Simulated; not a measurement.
Program: an electronic-structure code.

Input:

```yaml
crystal:
  lattice:
    - [-2.457135, 4.255883, 5.4058]
    - [4.91427, 0.0, 5.4058]
    - [4.91427, 8.511765, 0.0]
  atoms:
    - { symbol: Si, position: [0.06232388, 0.59302184, 0.97441513] }
    - { symbol: B, position: [0.01384842, -0.00396281, 0.25693172] }
    - { symbol: O, position: [0.2878162, 0.50423518, 0.99628881] }
    - { symbol: O, position: [0.89721511, 0.54117936, 0.13312575] }
    - { symbol: O, position: [1.03314121, 0.16808614, 0.28544951], spin: 0.15 }
    - { symbol: O, position: [0.13368585, 0.01317941, 0.10077273], spin: 0.91 }
    - { symbol: O, position: [0.59600987, 1.07895107, 0.04905422], spin: -0.6 }
    - { symbol: O, position: [0.5536769, 0.36435111, 0.15394418], spin: -0.08 }
    - { symbol: Si, position: [0.09589473, 0.59158588, 0.44744452] }
    - { symbol: Si, position: [0.41555243, 0.90847745, 0.52550874] }
    - { symbol: Si, position: [0.00064361, -0.00248722, 0.75760618] }
    - { symbol: O, position: [0.31151363, 0.46998491, 0.48114372] }
    - { symbol: O, position: [0.92715945, 0.5887699, 0.60615721] }
    - { symbol: O, position: [0.98768545, 0.21343689, 0.774103] }
    - { symbol: O, position: [0.18137681, -0.04221662, 0.61255529] }
    - { symbol: O, position: [0.54971058, 0.99206491, 0.58264133] }
    - { symbol: O, position: [0.49462711, 0.28133171, 0.69989328] }
    - { symbol: Si, position: [0.60410008, 0.1156489, 0.20336713] }
    - { symbol: Si, position: [0.91731595, 0.39444472, 0.29727151] }
    - { symbol: Si, position: [0.49904024, 0.45372938, 0.53992245] }
    - { symbol: O, position: [0.81691664, 1.00611082, 0.2455017], spin: 0.12 }
    - { symbol: O, position: [0.44090388, 0.0216238, 0.34830704] }
    - { symbol: O, position: [0.49415107, 0.66693326, 0.55906844] }
    - { symbol: O, position: [0.70083361, 0.3899532, 0.41428218] }
    - { symbol: O, position: [0.05555802, 0.46864209, 0.35551778] }
    - { symbol: O, position: [0.09899816, 0.8179007, 0.35325284], spin: 0.06 }
    - { symbol: Si, position: [0.57472118, 0.03813571, 0.72497176] }
    - { symbol: Si, position: [0.90705211, 0.44627002, 0.77490252] }
    - { symbol: Si, position: [0.4956907, 0.52888693, 0.00293706] }
    - { symbol: O, position: [0.804131, 0.9747607, 0.72892604] }
    - { symbol: O, position: [0.43659837, -0.11409886, 0.86238306] }
    - { symbol: O, position: [0.48353446, 0.7680165, 0.00524481], spin: 0.05 }
    - { symbol: O, position: [0.67039395, 0.48845836, 0.85685984] }
    - { symbol: O, position: [0.03763588, 0.49522159, 0.85766104] }
    - { symbol: O, position: [0.03055338, 0.83306108, 0.91208627] }
magnetization:
  spin_polarized: true
basis:
  ecutwfc: 420.0
kpoints:
  mp_grid: { grid: [2, 2, 1] }
hamiltonian:
  xc: pbe
  pseudopotentials: { kind: paw, paw: { folder: soft_1 } }
scf:
  occupations: { method: gaussian, width: 0.02 }
  lower_state_search: "off"
neb:
  images: 7
  f_tol: 0.05
  initial_path: idpp
  max_iterations: 32
  optimiser: lbfgs
  spring: 1.0
  final_atoms:
    - { symbol: Si, position: [0.0954651, 0.57946781, 0.94703234] }
    - { symbol: B, position: [0.43932382, -0.08964672, 0.04345543] }
    - { symbol: O, position: [0.3174908, 0.48255599, 0.97243695] }
    - { symbol: O, position: [0.9284774, 0.50414834, 0.09924391] }
    - { symbol: O, position: [0.85873796, 0.1738593, 0.33910315] }
    - { symbol: O, position: [0.25640439, 0.01571298, 0.14003891] }
    - { symbol: O, position: [0.58519326, 0.95362964, 0.09739515] }
    - { symbol: O, position: [0.57401481, 0.31202746, 0.13331586] }
    - { symbol: Si, position: [0.08578824, 0.56261436, 0.43247703] }
    - { symbol: Si, position: [0.40376982, 0.92507163, 0.54372902] }
    - { symbol: Si, position: [-0.00163326, 0.0113634, 0.76720065] }
    - { symbol: O, position: [0.30860877, 0.47024713, 0.45853035] }
    - { symbol: O, position: [0.92073799, 0.53684905, 0.59359801] }
    - { symbol: O, position: [0.93306196, 0.21129459, 0.82565607] }
    - { symbol: O, position: [0.17650558, 0.03722402, 0.61364403] }
    - { symbol: O, position: [0.552988, 0.94520301, 0.62411991] }
    - { symbol: O, position: [0.54029812, 0.30221017, 0.6473945] }
    - { symbol: Si, position: [0.61570432, 0.07156676, 0.20054807] }
    - { symbol: Si, position: [0.88858629, 0.40795787, 0.27782004] }
    - { symbol: Si, position: [0.48401717, 0.49389734, 0.5137373] }
    - { symbol: O, position: [0.8630886, 1.00253876, 0.19131466] }
    - { symbol: O, position: [0.46925286, 0.02407942, 0.36619263] }
    - { symbol: O, position: [0.41259243, 0.69014084, 0.57623718] }
    - { symbol: O, position: [0.6727372, 0.52268771, 0.36642652] }
    - { symbol: O, position: [0.06268896, 0.4354994, 0.33334535] }
    - { symbol: O, position: [0.05990558, 0.80596201, 0.34400929] }
    - { symbol: Si, position: [0.5830447, 0.06249059, 0.72545143] }
    - { symbol: Si, position: [0.9016159, 0.45275824, 0.77307525] }
    - { symbol: Si, position: [0.50175837, 0.51645212, 0.01178914] }
    - { symbol: O, position: [0.8155339, 0.97802241, 0.72829632] }
    - { symbol: O, position: [0.43623212, 0.01738905, 0.89237223] }
    - { symbol: O, position: [0.44446476, 0.70261882, 0.08365786] }
    - { symbol: O, position: [0.67856312, 0.55152341, 0.85850413] }
    - { symbol: O, position: [0.0714084, 0.50919904, 0.81446505] }
    - { symbol: O, position: [0.06357251, 0.82138406, 0.90053625] }
  order_check: true
```

Launched with:

```bash
$ dft run input.yaml --threads 4 --pin off --max-ram 10240MiB --backend cpu --events-out ev --progress --plain --runs-dir out
```

**Question.** What happens?

**Answer.** It did not converge within its limit.

```
[...]
Error: did not converge after 100 iterations: dr2 = 4.03e-4 (threshold 1.00e-7), under the density mixer `msr1`, which `scf.mixing.algorithm: auto` chose by the deck's other keys (type `scf.mixing.algorithm: msr1` to keep it); raise `scf.max_iter`, which need not help a stalled SCF, or adjust the mixing (`scf.mixing`) or, under a smearing, its width (`scf.occupations.width`, in either direction: another width is another result); this run sums exchange and correlation on more points than the …
```

Timing: 4 timed runs behind this (inputs of 35 atoms; 2 unconverged or failed) lasted 1.8 to 6 min of wall time each, on 4 threads of Arm Neoverse V2. The hosts were shared, and the program was a development build.
